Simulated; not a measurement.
# Th2N2O (P-3m1): an atom of N hops into a vacancy, part 2 of 3

Aim: the barrier for N1 to jump 2.91 Å into the empty N site beside it, in a 2×1×1 supercell of Th2N2O (P-3m1) with one N atom removed. Both ends are relaxed, then joined by a climbing-image band.

DFT PBE, scalar-relativistic, plane waves, PAW. Earlier steps stand in the parts before.

### Step 4. More of the same log: one N removed, atoms relaxed

Output, continued:

```text
iter 1 solved again at ethr=8.94e-5 eV; its pass at ethr=3.10e-3 eV (dr2=6.71e-2 eV) is discarded
SCF iter   1: F=—  HF=-55235.306024 eV  |F-HF|=—  |Δ(HF+E_count)|=         —  Δρ=4.36e-3  dr2=6.76e-2  ethr=8.94e-5  ⟨swp⟩=2.9  Hψ=2912  notcnv=0  defer=76
preconditioner: auto → Kerker (q_TF=auto, 2.400 Å⁻¹)  [metal: Δε(μ)=0.037 eV  Ē_g=11.903 eV  σ=0.050 eV  W_gap=0.36  n_scr=38 (ndim 8)  ℏωp=23.9 eV  f_vac=0.000  D(μ)=8.09/eV (n_scr^D=72)]
SCF iter   2: F=—  HF=-55235.298495 eV  |F-HF|=—  |Δ(HF+E_count)|=   7.53e-3  Δρ=2.17e-3  dr2=1.84e-2  ethr=8.94e-5  ⟨swp⟩=2.0  Hψ=1006  notcnv=0  defer=76
SCF iter   3: F=—  HF=-55235.296215 eV  |F-HF|=—  |Δ(HF+E_count)|=   2.28e-3  Δρ=8.76e-4  dr2=2.10e-3  ethr=2.46e-5  ⟨swp⟩=2.1  Hψ=1138  notcnv=0  defer=76
SCF iter   4: F=—  HF=-55235.295945 eV  |F-HF|=—  |Δ(HF+E_count)|=   2.71e-4  Δρ=2.87e-4  dr2=2.17e-4  ethr=2.80e-6  ⟨swp⟩=2.0  Hψ=1301  notcnv=0  defer=76
SCF iter   5: F=—  HF=-55235.296037 eV  |F-HF|=—  |Δ(HF+E_count)|=   9.20e-5  Δρ=8.45e-5  dr2=3.48e-5  ethr=2.89e-7  ⟨swp⟩=3.0  Hψ=1822  notcnv=0  defer=76
SCF iter   6: F=—  HF=-55235.296038 eV  |F-HF|=—  |Δ(HF+E_count)|=   7.89e-7  Δρ=6.90e-5  dr2=7.91e-6  ethr=4.64e-8  ⟨swp⟩=2.0  Hψ=1260  notcnv=0  defer=76
SCF iter   7: F=—  HF=-55235.296037 eV  |F-HF|=—  |Δ(HF+E_count)|=   7.03e-7  Δρ=3.89e-5  dr2=2.74e-6  ethr=1.06e-8  ⟨swp⟩=2.0  Hψ=1615  notcnv=0  defer=76
SCF iter   8: F=-55235.296036 eV  HF=-55235.296037 eV  |F-HF|=1.31e-7  |Δ(HF+E_count)|=   3.12e-7  Δρ=1.01e-5  dr2=2.95e-7  ethr=1.97e-9  ⟨swp⟩=16.1  Hψ=4887  notcnv=0
SCF 7 converged in 8 iterations: F = -55235.296036 eV  dr2 = 2.95e-7
relax step   7: F+E_penalty+E_count = -55235.29603643 eV  Δ(F+E_penalty+E_count) = -1.803e-3 eV  max|allowed force component| = 1.155e-1 eV/Å  Δτ_max = 0.0379 Å  (8 SCF iters, dr2 threshold 1.48e-6 eV, accepted)
SCF iter   1: F=—  HF=-55235.298963 eV  |F-HF|=—  |Δ(HF+E_count)|=         —  Δρ=1.11e-3  dr2=2.17e-3  ethr=8.79e-5  ⟨swp⟩=3.7  Hψ=1991  notcnv=0  defer=76
preconditioner: auto → Kerker (q_TF=auto, 2.400 Å⁻¹)  [metal: Δε(μ)=0.028 eV  Ē_g=11.908 eV  σ=0.050 eV  W_gap=0.30  n_scr=38 (ndim 8)  ℏωp=23.9 eV  f_vac=0.000  D(μ)=9.54/eV (n_scr^D=88)]
SCF iter   2: F=—  HF=-55235.298785 eV  |F-HF|=—  |Δ(HF+E_count)|=   1.78e-4  Δρ=5.64e-4  dr2=6.14e-4  ethr=2.89e-6  ⟨swp⟩=2.0  Hψ=1530  notcnv=0  defer=76
SCF iter   3: F=—  HF=-55235.298685 eV  |F-HF|=—  |Δ(HF+E_count)|=   9.95e-5  Δρ=1.99e-4  dr2=7.88e-5  ethr=8.19e-7  ⟨swp⟩=2.2  Hψ=1384  notcnv=0  defer=76
SCF iter   4: F=-55235.298670 eV  HF=-55235.298674 eV  |F-HF|=4.00e-6  |Δ(HF+E_count)|=   1.08e-5  Δρ=6.50e-5  dr2=1.17e-5  ethr=1.64e-8  ⟨swp⟩=13.2  Hψ=5328  notcnv=0
SCF 8 converged in 4 iterations: F = -55235.298670 eV  dr2 = 1.17e-5
relax step   8: F+E_penalty+E_count = -55235.29867015 eV  Δ(F+E_penalty+E_count) = -2.634e-3 eV  max|allowed force component| = 5.994e-2 eV/Å  Δτ_max = 0.0141 Å  (4 SCF iters, dr2 threshold 1.23e-5 eV, accepted)
SCF iter   1: F=—  HF=-55235.300690 eV  |F-HF|=—  |Δ(HF+E_count)|=         —  Δρ=1.52e-3  dr2=4.36e-3  ethr=4.83e-5  ⟨swp⟩=3.0  Hψ=2031  notcnv=0  defer=78
preconditioner: auto → Kerker (q_TF=auto, 2.400 Å⁻¹)  [metal: Δε(μ)=0.049 eV  Ē_g=11.908 eV  σ=0.050 eV  W_gap=0.48  n_scr=38 (ndim 8)  ℏωp=23.9 eV  f_vac=0.000  D(μ)=9.03/eV (n_scr^D=74)]
SCF iter   2: F=—  HF=-55235.300099 eV  |F-HF|=—  |Δ(HF+E_count)|=   5.91e-4  Δρ=7.83e-4  dr2=1.39e-3  ethr=5.82e-6  ⟨swp⟩=1.0  Hψ=1155  notcnv=0  defer=78
SCF iter   3: F=—  HF=-55235.299885 eV  |F-HF|=—  |Δ(HF+E_count)|=   2.14e-4  Δρ=2.06e-4  dr2=8.87e-5  ethr=1.86e-6  ⟨swp⟩=2.0  Hψ=1253  notcnv=0  defer=78
SCF iter   4: F=—  HF=-55235.299997 eV  |F-HF|=—  |Δ(HF+E_count)|=   1.12e-4  Δρ=7.83e-5  dr2=1.91e-5  ethr=1.18e-7  ⟨swp⟩=2.0  Hψ=1316  notcnv=0  defer=78
SCF iter   5: F=—  HF=-55235.299994 eV  |F-HF|=—  |Δ(HF+E_count)|=   2.16e-6  Δρ=2.42e-5  dr2=2.46e-6  ethr=2.55e-8  ⟨swp⟩=2.3  Hψ=1342  notcnv=0  defer=78
SCF iter   6: F=-55235.299994 eV  HF=-55235.299994 eV  |F-HF|=5.44e-7  |Δ(HF+E_count)|=   4.25e-8  Δρ=2.19e-5  dr2=7.29e-7  ethr=1.29e-9  ⟨swp⟩=15.3  Hψ=5123  notcnv=0
SCF 9 converged in 6 iterations: F = -55235.299994 eV  dr2 = 7.29e-7
relax step   9: F+E_penalty+E_count = -55235.29999385 eV  Δ(F+E_penalty+E_count) = -1.324e-3 eV  max|allowed force component| = 5.219e-2 eV/Å  Δτ_max = 0.0212 Å  (6 SCF iters, dr2 threshold 9.67e-7 eV, accepted)
SCF iter   1: F=—  HF=-55235.301752 eV  |F-HF|=—  |Δ(HF+E_count)|=         —  Δρ=1.33e-3  dr2=5.22e-3  ethr=4.04e-5  ⟨swp⟩=3.5  Hψ=2045  notcnv=0  defer=76
preconditioner: auto → Resta (q_TF=auto, 2.400 Å⁻¹)  ε∞=5.0  [insulator: Δε(μ)=0.058 eV  Ē_g=11.915 eV  σ=0.050 eV  W_gap=0.54  n_scr=38 (ndim 8)  ℏωp=23.9 eV  f_vac=0.000  D(μ)=7.95/eV (n_scr^D=72)  ε∞_Penn≈5.0]
SCF iter   2: F=—  HF=-55235.300839 eV  |F-HF|=—  |Δ(HF+E_count)|=   9.13e-4  Δρ=5.98e-4  dr2=6.26e-4  ethr=6.96e-6  ⟨swp⟩=2.2  Hψ=1400  notcnv=0  defer=76
SCF iter   3: F=—  HF=-55235.300724 eV  |F-HF|=—  |Δ(HF+E_count)|=   1.15e-4  Δρ=2.49e-4  dr2=1.23e-4  ethr=8.35e-7  ⟨swp⟩=2.0  Hψ=1289  notcnv=0  defer=76
SCF iter   4: F=—  HF=-55235.300714 eV  |F-HF|=—  |Δ(HF+E_count)|=   9.69e-6  Δρ=9.39e-5  dr2=1.45e-5  ethr=1.64e-7  ⟨swp⟩=2.0  Hψ=1309  notcnv=0  defer=76
SCF iter   5: F=—  HF=-55235.300836 eV  |F-HF|=—  |Δ(HF+E_count)|=   1.22e-4  Δρ=3.64e-5  dr2=2.02e-6  ethr=1.93e-8  ⟨swp⟩=2.0  Hψ=1311  notcnv=0  defer=76
SCF iter   6: F=—  HF=-55235.300836 eV  |F-HF|=—  |Δ(HF+E_count)|=   1.81e-7  Δρ=1.69e-5  dr2=4.71e-7  ethr=2.70e-9  ⟨swp⟩=2.2  Hψ=1604  notcnv=0  defer=76
SCF iter   7: F=-55235.300836 eV  HF=-55235.300836 eV  |F-HF|=2.19e-8  |Δ(HF+E_count)|=   9.75e-9  Δρ=6.61e-6  dr2=7.90e-8  ethr=1.33e-10  ⟨swp⟩=13.6  Hψ=5510  notcnv=0
SCF 10 converged in 7 iterations: F = -55235.300836 eV  dr2 = 7.90e-8
relax step  10: F+E_penalty+E_count = -55235.30083633 eV  Δ(F+E_penalty+E_count) = -8.425e-4 eV  max|allowed force component| = 2.815e-2 eV/Å  Δτ_max = 0.0134 Å  (7 SCF iters, accepted)
SCF converged after 7 iterations
Free energy (F): -55235.300836 eV
Harris-Foulkes:  -55235.300836 eV  (|F-HF|=2.19e-8)
Internal energy: -55235.290223 eV  (E = F + TS)
E sigma→0 (E₀):  -55235.295530 eV
Entropy (-TS):   -0.010613 eV (-1.179 meV/atom)
Fermi energy:    14.960649 eV
--- Per-component energies (eV) ---
  E_band       = 83.458145
  E_kinetic    = 1648.926149
  E_local      = -2637.509278  (includes V_loc(G=0)·N_el)
  E_nonlocal   = 870.243180
  E_hartree    = 823.806281
  E_xc         = -1886.575223
  E_vxc        = -1131.683885  (∫ρ·V_xc dr)
  E_paw        = -48892.146528  (= ΣΔE_a)
  E_vpaw       = -314.135946  (= ΣTr[D̂ρ^β])
  E_aug_tail   = 0.005030  (compensation charges beyond the density's cutoff)
  E_ewald      = -5162.039834
  E_smearing   = -0.010613  (= −TS)
  E_closure    = -0.000000  (closes the sum)
  Σ components = -55235.300836   (vs F -55235.300836, Δ=0.00e0)
--- Forces (eV/Å), atoms counted from 1 ---
  atom   1  N      0.00663983     0.00383351     0.00786707
  atom   2  O     -0.01353931    -0.00781692     0.00663546
  atom   3  Th     0.02814085     0.01624713    -0.01581035
  atom   4  Th    -0.01625761    -0.00938633    -0.01757379
  atom   5  N      0.01646397     0.00950547    -0.00694201
  atom   6  N     -0.02360985    -0.01363115     0.00706340
  atom   7  O      0.01245655     0.00719179    -0.00506743
  atom   8  Th    -0.01808802    -0.01044312     0.00175918
  atom   9  Th     0.00775563     0.00447772     0.02209670
  max |Σ_I F_I| component: 3.80e-5 eV/Å
--- Stress (GPa, compression-positive) ---
       -2.704112       0.128118      -0.168200
        0.128118      -2.852050      -0.097110
       -0.168200      -0.097110       1.500544
  P = ⅓ Tr σ = -1.3519 GPa (-13.519 kbar)
--- Band table (eV; the first three rows and the last of 21) ---
  k-point 0: bands = ["-24.8754", "-24.7397", "-24.6894", "-24.6306", "-5.4194", "-5.2683", "-4.2622", "-3.8125", "-3.3194", "-3.0396", "-3.0098", "-2.6593", "-2.6364", "-2.4627", "-2.4371", "-2.3132", "-2.1945", "-2.1297", "1.1734", "2.0001", "2.4842", "9.1899", "9.2237", "9.2654", "9.4626", "9.5481", "10.1380", "10.2560", "10.7230", "10.9802", "11.0630", "11.3138", "11.4054", "11.6893", "11.8243", "12.2176", "12.9953", "14.8716", "15.4624", "15.6144", "15.6464", "15.8137", "16.2032", "16.3605", "16.6290", "16.7407", "16.8379"]
  k-point 1: bands = ["-24.8559", "-24.7335", "-24.6975", "-24.6493", "-5.4397", "-5.1064", "-4.4819", "-3.8025", "-3.5412", "-2.9142", "-2.7746", "-2.6801", "-2.5768", "-2.4991", "-2.4970", "-2.3760", "-2.2980", "-1.9692", "1.2333", "2.0655", "2.5505", "8.6425", "9.0802", "9.1532", "9.3569", "9.8063", "10.1239", "10.5229", "10.7749", "10.7860", "11.0127", "11.2620", "11.4147", "11.4348", "11.7314", "12.0305", "13.4933", "15.0040", "15.4819", "15.7273", "15.7484", "15.8738", "16.2797", "16.4018", "16.5546", "16.6161", "16.7931"]
  k-point 2: bands = ["-24.8467", "-24.7260", "-24.6764", "-24.6302", "-5.1802", "-5.0926", "-4.4820", "-4.2696", "-3.9970", "-3.2556", "-2.9869", "-2.8901", "-2.7559", "-2.6971", "-2.4626", "-2.3993", "-2.0872", "-2.0048", "1.8250", "2.3067", "2.5961", "9.2352", "9.4813", "9.6201", "9.7886", "9.8634", "10.0304", "10.5432", "10.8959", "10.9882", "11.0997", "11.2606", "11.3997", "11.6103", "11.7703", "11.9416", "13.8815", "14.9376", "15.2365", "15.3705", "15.8260", "16.1327", "16.2788", "16.4461", "16.5709", "16.6953", "16.7818"]
  k-point 20: bands = ["-24.8216", "-24.6936", "-24.6639", "-24.6437", "-5.3274", "-5.1861", "-4.7687", "-4.2494", "-4.1776", "-3.2455", "-3.1299", "-2.9501", "-2.9283", "-2.7783", "-2.6046", "-2.3988", "-2.0568", "-1.9657", "2.3533", "2.4869", "2.7167", "9.0156", "9.1824", "9.5984", "9.6282", "10.0213", "10.1343", "10.6882", "10.7992", "11.1304", "11.3467", "11.4027", "11.4416", "11.7961", "12.0393", "12.0812", "14.2735", "15.0989", "15.1930", "15.6335", "15.9215", "16.1418", "16.3417", "16.5455", "16.6159", "16.7729", "16.8313"]
--- Relaxed structure (10 steps of the walk, 10 accepted, 0 SCFs on fresh bases) ---
  F+E_penalty+E_count = -55235.30083633 eV   max|allowed force component| = 2.815e-2 eV/Å
  atoms:
    - { symbol: N, position: [0.32083023857259885, 0.3208302385725988, 0.35603801807644464] }
    - { symbol: O, position: [-0.021673753284319277, -0.021673753284319267, 1.0021406090197917] }
    - { symbol: Th, position: [0.1658706430037745, 0.6658706430037744, 0.2221925175607183] }
    - { symbol: Th, position: [0.33970886021538405, 0.33970886021538393, 0.7323863897305154] }
    - { symbol: N, position: [0.660553121817737, 0.660553121817737, 0.6488900500289999] }
    - { symbol: N, position: [0.8504064320842402, 0.35040643208424005, 0.36537036837474046] }
    - { symbol: O, position: [0.5217569282463487, 0.02175692824634844, 1.0181167487830678] }
    - { symbol: Th, position: [0.6703152219705618, 0.6703152219705619, 0.25446880634761615] }
    - { symbol: Th, position: [0.8255656406736744, 0.32556564067367433, 0.7491724156781062] }
```

Run time: 48 s. Hardware: 8 threads of an Arm CPU, shared host; peak memory 0.74 GiB.

The steps of the relaxation:

```
step  energy from step 1 (eV/cell)  largest force component (eV/Å)
   1                        0.0000                          1.1601
   2                       -0.0478                          1.2307
   3                       -0.1465                          0.4743
   4                       -0.1732                          0.2596
   5                       -0.1824                          0.1019
   6                       -0.1851                          0.0978
   7                       -0.1869                          0.1155
   8                       -0.1896                          0.0599
   9                       -0.1909                          0.0522
  10                       -0.1917                          0.0281
```

Step 1 is the start.


### Step 5. Relaxing the second end

N1 now sits on the site that was empty.

input.yaml reads:

```yaml
crystal:
  lattice:
    - [7.9028101194, -2.0e-10, 0.0]
    - [-1.9757025298, 3.4220171624, 0.0]
    - [0.0, 0.0, 5.9879639422]
  atoms:
    - { symbol: "N", position: [0.1666666667, 0.6666666667, 0.6512240764] }
    - { symbol: O, position: [0.0, 0.0, 1.0] }
    - { symbol: Th, position: [0.1666666667, 0.6666666667, 0.2532243418] }
    - { symbol: Th, position: [0.3333333333, 0.3333333333, 0.7467756582] }
    - { symbol: "N", position: [0.6666666667, 0.6666666667, 0.6512240764] }
    - { symbol: "N", position: [0.8333333333, 0.3333333333, 0.3487759236] }
    - { symbol: O, position: [0.5, 0.0, 1.0] }
    - { symbol: Th, position: [0.6666666667, 0.6666666667, 0.2532243418] }
    - { symbol: Th, position: [0.8333333333, 0.3333333333, 0.7467756582] }
basis:
  ecutwfc: 420
  ecutrho_ratio: 4
kpoints:
  mp_grid: { grid: [4, 4, 3] }
hamiltonian:
  xc: pbe
scf:
  occupations: { method: gaussian, width: 0.05 }
output:
  forces: true
  stress: true
  eigenvalues: true
relax:
  f_tol: 0.03
  max_steps: 30
```

On the command line:

```bash
dft run input.yaml --threads 8 --pin off --max-ram 12288MiB --backend cpu --events-out ev --progress --plain --runs-dir out
```

Output, shortened:

```text
Warning: output.stress: scf.convergence.dr2_threshold = 1e-7 eV (the SCF's general default) is looser than the 9e-10 eV advised for a printed stress (1e-10 eV for each atom of the cell: 9). What an SCF threshold leaves in a stress goes as its square root, and in the free energy as the [...]
Warning: RAYON_NUM_THREADS=8 ignored (pool sized by the plan → 8); use --threads N
[...]
[... 3 set-up lines as earlier in the session ...]
[...]
relax step   1: F+E_penalty+E_count = -55235.10910663 eV  Δ(F+E_penalty+E_count) = +0.000e0 eV  max|allowed force component| = 1.160e0 eV/Å  Δτ_max = 0.0000 Å  (7 SCF iters, dr2 threshold 2.25e-5 eV, accepted)
[...]
relax step   5: F+E_penalty+E_count = -55235.29151110 eV  Δ(F+E_penalty+E_count) = -9.223e-3 eV  max|allowed force component| = 1.019e-1 eV/Å  Δτ_max = 0.0456 Å  (7 SCF iters, dr2 threshold 1.00e-5 eV, accepted)
[...]
relax step   6: F+E_penalty+E_count = -55235.29423324 eV  Δ(F+E_penalty+E_count) = -2.722e-3 eV  max|allowed force component| = 9.784e-2 eV/Å  Δτ_max = 0.0130 Å  (7 SCF iters, dr2 threshold 1.60e-6 eV, accepted)
```

(Continued in part 3 of 3.)
